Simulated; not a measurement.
Program: an electronic-structure code.

Input file:

```yaml
accuracy: low
crystal:
  lattice:
    - [5.189174, 0.0, 0.0]
    - [0.0, 6.138736, 0.0]
    - [-0.143712, 0.0, 10.069897]
  atoms:
    - { symbol: Ti, position: [0.9656324, 0.03459795, 0.70517921] }
    - { symbol: Cu, position: [0.17407838, 0.49928131, 0.33416248] }
    - { symbol: Cu, position: [0.32324167, 0.51193296, 0.82721243] }
    - { symbol: Cu, position: [0.59912008, -0.03604308, 0.17907786] }
    - { symbol: P, position: [0.06777961, -0.01244304, 0.37624643] }
    - { symbol: P, position: [0.42154195, 0.02543942, 0.88025587] }
    - { symbol: P, position: [0.56505719, 0.4815729, 0.10673479] }
    - { symbol: P, position: [0.96223675, 0.51734264, 0.61935893] }
    - { symbol: O, position: [0.08669321, 0.04575129, 0.53328289] }
    - { symbol: O, position: [0.16082163, 0.18892472, 0.30345547] }
    - { symbol: O, position: [0.24983908, 0.79407342, 0.34398568] }
    - { symbol: O, position: [0.2558805, 0.50850016, 0.64457036] }
    - { symbol: O, position: [0.2756156, 0.49791935, 0.14992978] }
    - { symbol: O, position: [0.24961819, 0.1964568, 0.7913875] }
    - { symbol: O, position: [0.25770038, 0.82960389, 0.81015982] }
    - { symbol: O, position: [0.37261641, 0.02126659, 0.02788876] }
    - { symbol: O, position: [0.55941422, 0.42547532, 0.95542112] }
    - { symbol: O, position: [0.71840892, 0.69494075, 0.1274504] }
    - { symbol: O, position: [0.67417446, 0.29570918, 0.20694476] }
    - { symbol: O, position: [0.70598103, -0.009955, 0.84599668] }
    - { symbol: O, position: [0.77482616, -0.05636661, 0.34766563] }
    - { symbol: O, position: [0.87772167, 0.72633429, 0.66627744] }
    - { symbol: O, position: [0.84028451, 0.30408948, 0.66479325] }
    - { symbol: O, position: [0.92166412, 0.50931923, 0.47312408] }
basis:
  ecutwfc: 420.0
kpoints:
  mp_grid: { grid: [2, 2, 1] }
hamiltonian:
  xc: pbe
scf:
  occupations: { method: fermi_dirac, width: 0.05 }
  lower_state_search: "off"
  max_iter: 68
md:
  timestep: 1
  n_steps: 25
  ensemble: nve
  temperature: 1560.0
  initial_velocities: maxwell_boltzmann
  seed: 999800
  friction: 0.01
```

Launched with:

```bash
$ dft run input.yaml --threads 1 --pin off --max-ram 3072MiB --backend cpu --events-out ev --progress --plain --runs-dir out
```

**Question.** What does the program answer?

**Answer.** The input was rejected before any iteration.

```
Error: invalid value for `md.friction`: only applies to ensemble: nvt_langevin or npt_langevin — drop it or switch ensemble
```

Timing: the PBE dynamics run behind this (24 atoms in its input) lasted 0.03 s of wall time on one thread of Arm Neoverse V1. The host was shared with other jobs. The program was a development build.
